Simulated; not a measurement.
**C₂H₅AlN₂: trial inputs and their diagnosis**

Aim: try 3 inputs for C₂H₅AlN₂ as typed, read how each ends, and find what has to change.

Program: an electronic-structure code, Gaussian basis. Level of theory: the settings change from run to run. These are calculated values, not measurements.

## Step 1: The molecule

An earlier PBE0-D4 in a triple-zeta def2 set relaxation fixed the geometry.

SMILES `C#[C][Al]([NH2])[NH2]`, 10 atoms, charge 0, spin multiplicity 1.

Atoms are counted from 1 here; the program's logs count them from 0.

Bond lengths: C1–C2 1.210 Å, C1–H6 1.067 Å, C2–Al3 1.908 Å, Al3–N4 1.763 Å, Al3–N5 1.763 Å, N4–H7 1.006 Å, N4–H8 1.006 Å, N5–H9 1.006 Å, N5–H10 1.006 Å. Angles: C2–C1–H6 180.0°, C1–C2–Al3 180.0°, C2–Al3–N4 118.9°, C2–Al3–N5 118.9°, N4–Al3–N5 122.2°, Al3–N4–H7 126.4°, Al3–N4–H8 123.3°, H7–N4–H8 110.4°, Al3–N5–H9 123.3°, Al3–N5–H10 126.4°, H9–N5–H10 110.4°.

Geometry (Å):

```mol
C2H5AlN2
  3D, bonds by distance, orders not assigned

 10  9  0  0  0  0  0  0  0  0999 V2000
   -2.3681    1.2211    0.8733 C   0  0
   -1.3459    0.6936    0.4978 C   0  0
    0.2657   -0.1380   -0.0942 Al  0  0
    0.2476   -1.8611   -0.4670 N   0  0
    1.7224    0.8429   -0.2499 N   0  0
   -3.2691    1.6860    1.2042 H   0  0
    1.0274   -2.4108   -0.7859 H   0  0
   -0.5748   -2.4352   -0.3837 H   0  0
    1.7500    1.8271   -0.0413 H   0  0
    2.6277    0.5234   -0.5503 H   0  0
  1  2  8  0
  2  3  8  0
  3  4  8  0
  3  5  8  0
  1  6  8  0
  4  7  8  0
  4  8  8  0
  5  9  8  0
  5 10  8  0
M  END
```

## Step 2: Attempt 1

The input, in.yaml:

```yaml
crystal:
  periodic: [false, false, false]
  atoms:
    - {symbol: C, position_ang: [-2.652281, 1.367606, 0.978048]}
    - {symbol: C, position_ang: [-1.507461, 0.776796, 0.557568]}
    - {symbol: Al, position_ang: [0.297566, -0.154531, -0.105526]}
    - {symbol: N, position_ang: [0.277356, -2.084390, -0.523093]}
    - {symbol: N, position_ang: [1.929114, 0.944007, -0.279840]}
    - {symbol: H, position_ang: [-3.661361, 1.888350, 1.348697]}
    - {symbol: H, position_ang: [1.150640, -2.700106, -0.880156]}
    - {symbol: H, position_ang: [-0.643730, -2.727477, -0.429774]}
    - {symbol: H, position_ang: [1.960006, 2.046346, -0.046250]}
    - {symbol: H, position_ang: [2.942997, 0.586167, -0.616313]}
basis:
  gaussian: {orbitals: cc-pVTZ}
magnetization: {spin_polarized: true, initial_magnetization: 2}
hamiltonian: {xc: {name: HF}}
correlation: {active_space: {window: {electrons: 3, orbitals: 2}}}
scf: {lower_state_search: light}
```

Run with:

```sh
$ dft run in.yaml --threads 2 --pin off --events-out ev --progress --plain --max-ram 4352MiB
```

Output:

```text
Error: invalid value for `correlation.active_space`: it starts from restricted Hartree–Fock orbitals; set hamiltonian.xc: hf without magnetization.spin_polarized
```

It took 0.05 s on 2 threads of Arm Neoverse V1, shared host.

What is wrong: Nothing was computed: the input was turned down at the start. The line that matters: «invalid value for `correlation.active_space`: it starts from restricted Hartree–Fock orbitals; set hamiltonian.xc: hf without magnetization.spin_polarized» The active space can't be formed: electrons and orbitals don't fit each other or the reference. The message names the reference: this method wants a restricted one, so the spin-polarised setting has to go as well. Remedy: mend the counts or the reference. The input also asks for charge 0 and multiplicity 3, not those of the species named; set them back first. Its coordinates are also moved off the relaxed structure.

## Step 3: Attempt 2

The input, in.yaml:

```yaml
crystal:
  periodic: [false, false, false]
  atoms:
    - {symbol: C, position_ang: [-2.350431, 1.301219, 0.822389]}
    - {symbol: C, position_ang: [-1.331963, 0.786008, 0.516668]}
    - {symbol: Al, position_ang: [0.178803, -0.172022, -0.035359]}
    - {symbol: N, position_ang: [0.238660, -1.762642, -0.479024]}
    - {symbol: N, position_ang: [1.819689, 0.689532, -0.228577]}
    - {symbol: H, position_ang: [-3.208700, 1.781216, 1.273115]}
    - {symbol: H, position_ang: [1.206085, -2.275023, -0.844708]}
    - {symbol: H, position_ang: [-0.587352, -2.424029, -0.473103]}
    - {symbol: H, position_ang: [1.761687, 1.752032, -0.085316]}
    - {symbol: H, position_ang: [2.472550, 0.694074, -0.502692]}
basis:
  gaussian: {orbitals: def2-mTZVPP, fitting: {mean_field: def2-universal-jkfit}}
hamiltonian: {xc: {name: wB97X}}
scf: {lower_state_search: off}
relax: {f_tol: 0.001, max_steps: 2}
output: {forces: true}
```

Same command.

Output:

```text
Functional definition: wB97X
  name "wB97X"
  cite "Chai & Head-Gordon, J. Chem. Phys. 128, 084106 (2008) doi:10.1063/1.2834918"
  cite "Becke, J. Chem. Phys. 107, 8554 (1997) doi:10.1063/1.475007"
  parameter omega = 0.3/bohr
  parameter cx = 0.157706
  parameter cx1 = 0.726479
  parameter cx2 = 1.04760
  parameter cx3 = -5.70635
  parameter cx4 = 13.2794
  parameter css1 = -4.33879
  parameter css2 = 18.2308
  parameter css3 = -31.7430
  parameter css4 = 17.2901
  parameter cos1 = 2.37031
  parameter cos2 = -11.3995
  parameter cos3 = 6.58405
  parameter cos4 = -3.78132
  # The coefficients of nought are those of the uniform gas.
  exchange = spin_sum(e_x_unif_sr(omega)*poly(b97_u_x, 1 - cx, cx1, cx2, cx3, cx4)) + cx*exact_x_sr(omega)
      + exact_x_lr(omega)
  correlation = spin_sum(e_c_pw_same_spin*poly(b97_u_same, 1, css1, css2, css3, css4))
      + integral(e_c_pw_opposite_spin*poly(b97_u_opposite, 1, cos1, cos2, cos3, cos4))
these checks for a lower state are left out or cut short: stability, starts, cluster_reference, orbital_swaps, neighbouring_geometries, increment
522 factors; integrals over basis functions are off by at most 4.0e-1 eV
522 factors; integrals over basis functions are off by at most 2.6e-6 eV
mean field evaluation 1: about -11716.2761 eV, gradient 7.9e1 eV
mean field evaluation 2: about -11718.2004 eV, gradient 7.1e1 eV
mean field evaluation 4: about -11727.9841 eV, gradient 2.0e0 eV
mean field evaluation 8: about -11727.9940 eV, gradient 7.0e-2 eV
mean field evaluation 16: about -11727.9940 eV, gradient 1.3e-5 eV
mean field -11727.99402787 eV, -430.9958310043 hartree, gradient 1.2e-6 eV, S^2 0.000000; 0 other end points of the search recorded, 0 dependent functions left out
the calculation of the forces begins
reference -11727.99399590 eV, -430.9958298296 hartree; 22, 22 occupied and 111, 111 virtual orbitals, 522 factors
relax step   1: F+E_penalty+E_count = -11727.99402787 eV  Δ(F+E_penalty+E_count) = +0.000e0 eV  max|allowed force component| = 3.803e1 eV/Å  Δτ_max = 0.0000 Å  (17 SCF iters, accepted)
these checks for a lower state are left out or cut short: stability, starts, cluster_reference, orbital_swaps, neighbouring_geometries, increment
522 factors; integrals over basis functions are off by at most 4.0e-1 eV
522 factors; integrals over basis functions are off by at most 2.1e-6 eV
mean field -11733.02218713 eV, -431.1806124488 hartree, gradient 2.2e-6 eV, S^2 0.000000; 0 other end points of the search recorded, 0 dependent functions left out
the calculation of the forces begins
reference -11733.02215529 eV, -431.1806112789 hartree; 22, 22 occupied and 111, 111 virtual orbitals, 522 factors
relax step   2: F+E_penalty+E_count = -11733.02218713 eV  Δ(F+E_penalty+E_count) = -5.028e0 eV  max|allowed force component| = 3.197e0 eV/Å  Δτ_max = 0.1966 Å  (27 SCF iters, accepted)
Error: geometry relaxation did not converge after 2 steps: max|allowed force component| = 3.20e0 eV/Å (threshold 1.0e-3). Raise `relax.max_steps` over both its present limit and 2, loosen `relax.f_tol`, or start from a geometry closer to equilibrium. Where this run's directory can be resumed (`checkpoint.write`), a resume goes on for up to `relax.max_steps` more
```

Run time: 7.5 s. Hardware: 2 threads of Arm Neoverse V1, shared host.

Diagnosis: The run did not converge. The relaxation is allowed too few steps for its threshold. The start was also shaken off the relaxed geometry, so there is far to go. Cure: raise relax.max_steps.

## Step 4: Attempt 3

The input, in.yaml:

```yaml
crystal:
  periodic: [false, false, false]
  atoms:
    - {symbol: C, position_ang: [-5.209837, 2.686368, 1.921166]}
    - {symbol: C, position_ang: [-2.961084, 1.525849, 1.095222]}
    - {symbol: Al, position_ang: [0.584504, -0.303544, -0.207284]}
    - {symbol: N, position_ang: [0.544807, -4.094337, -1.027505]}
    - {symbol: N, position_ang: [3.789331, 1.854299, -0.549685]}
    - {symbol: H, position_ang: [-7.191959, 3.709259, 2.649226]}
    - {symbol: H, position_ang: [2.260186, -5.303779, -1.728879]}
    - {symbol: H, position_ang: [-1.264469, -5.357544, -0.844199]}
    - {symbol: H, position_ang: [3.850011, 4.019608, -0.090847]}
    - {symbol: H, position_ang: [5.780888, 1.151400, -1.210616]}
basis:
  gaussian: {orbitals: def2-SVP, fitting: {mean_field: cc-pVTZ-jkfit}}
total_charge: 1
magnetization: {spin_polarized: true, initial_magnetization: 1}
hamiltonian: {xc: {name: rPW86-PBE}}
scf: {lower_state_search: off}
output: {forces: true}
```

Same command.

Output:

```text
Functional definition: rPW86-PBE
  name "rPW86-PBE"
  cite "Murray, Lee & Langreth, J. Chem. Theory Comput. 5, 2754 (2009) doi:10.1021/ct900365q"
  cite "Perdew, Burke & Ernzerhof, Phys. Rev. Lett. 77, 3865 (1996) doi:10.1103/PhysRevLett.77.3865"
  parent pbe
  exchange = rpw86_x
  correlation = pbe_c
these checks for a lower state are left out or cut short: stability, starts, cluster_reference, orbital_swaps, neighbouring_geometries, increment
587 factors; integrals over basis functions are off by at most 2.1e-1 eV
mean field evaluation 1: about -11584.9302 eV, gradient 1.2e2 eV
mean field evaluation 2: about -10882.9875 eV, gradient 1.5e2 eV
mean field evaluation 4: about -11388.4758 eV, gradient 1.2e2 eV
mean field evaluation 8: about -11691.5679 eV, gradient 1.3e1 eV
mean field evaluation 16: about -11700.2193 eV, gradient 2.5e0 eV
mean field evaluation 32: about -11700.6079 eV, gradient 6.0e-3 eV
mean field -11700.60790134 eV, -429.9894094172 hartree, gradient 1.8e-6 eV, S^2 5.998779; 0 other end points of the search recorded, 0 dependent functions left out
the calculation of the forces begins
reference -11700.60812328 eV, -429.9894175735 hartree; 22, 21 occupied and 77, 78 virtual orbitals, 587 factors
Total energy: -11700.60812328 eV, -429.9894175735 hartree
Atom 0 at    -5.209837     2.686368     1.921166 Å, force     0.639603    -0.330081    -0.234917 eV/Å
Atom 1 at    -2.961084     1.525849     1.095222 Å, force    -1.144205     0.590496     0.420265 eV/Å
Atom 2 at     0.584504    -0.303544    -0.207284 Å, force     0.048703    -0.025118    -0.017889 eV/Å
Atom 3 at     0.544807    -4.094337    -1.027505 Å, force    -0.043982    -1.172126    -0.245752 eV/Å
Atom 4 at     3.789331     1.854299    -0.549685 Å, force     0.973129     0.692813    -0.096016 eV/Å
Atom 5 at    -7.191959     3.709259     2.649226 Å, force     0.629476    -0.324849    -0.231214 eV/Å
Atom 6 at     2.260186    -5.303779    -1.728879 Å, force    -1.052236     0.676073     0.415809 eV/Å
Atom 7 at    -1.264469    -5.357544    -0.844199 Å, force     1.098561     0.704246    -0.125052 eV/Å
Atom 8 at     3.850011     4.019608    -0.090847 Å, force     0.016576    -1.279536    -0.284484 eV/Å
Atom 9 at     5.780888     1.151400    -1.210616 Å, force    -1.165625     0.468082     0.399251 eV/Å
Dipole moment:     0.361146    -0.186347    -0.132734 e Å
Checks for a lower state left out: stability, starts, cluster_reference, orbital_swaps, neighbouring_geometries, increment
```

Wall time 8.5 s (2 threads of Arm Neoverse V1, shared host).

What is wrong: It ended without an error, which proves nothing about the input. The geometry is stretched to more than twice its size. The shortest distance is 2.21 Å (N5–H10), against 1.01 Å in the relaxed molecule. It also asks for charge 1 and multiplicity 2, another species or state than the molecule above. Its energy is no property of the relaxed molecule. Fix: use the relaxed coordinates, and set charge and spin to those of the species named.

## Step 5: Summary

```tsv
attempt	level	ended	cause	time
1	HF/cc-pVTZ	refused	the active space can't be formed: electrons and orbitals don't fit each other or the reference	0.05 s
2	wB97X/def2-mTZVPP	not converged	the relaxation is allowed too few steps for its threshold	7.5 s
3	rPW86-PBE/def2-SVP	converged	the geometry is stretched to more than twice its size	8.5 s
```

In words: 1 refused, 1 not converged, 1 converged. A refusal costs next to no computing time. The dangerous case is the input that converges on a wrong geometry, charge, spin, basis or grid: often only a look at the input shows it.
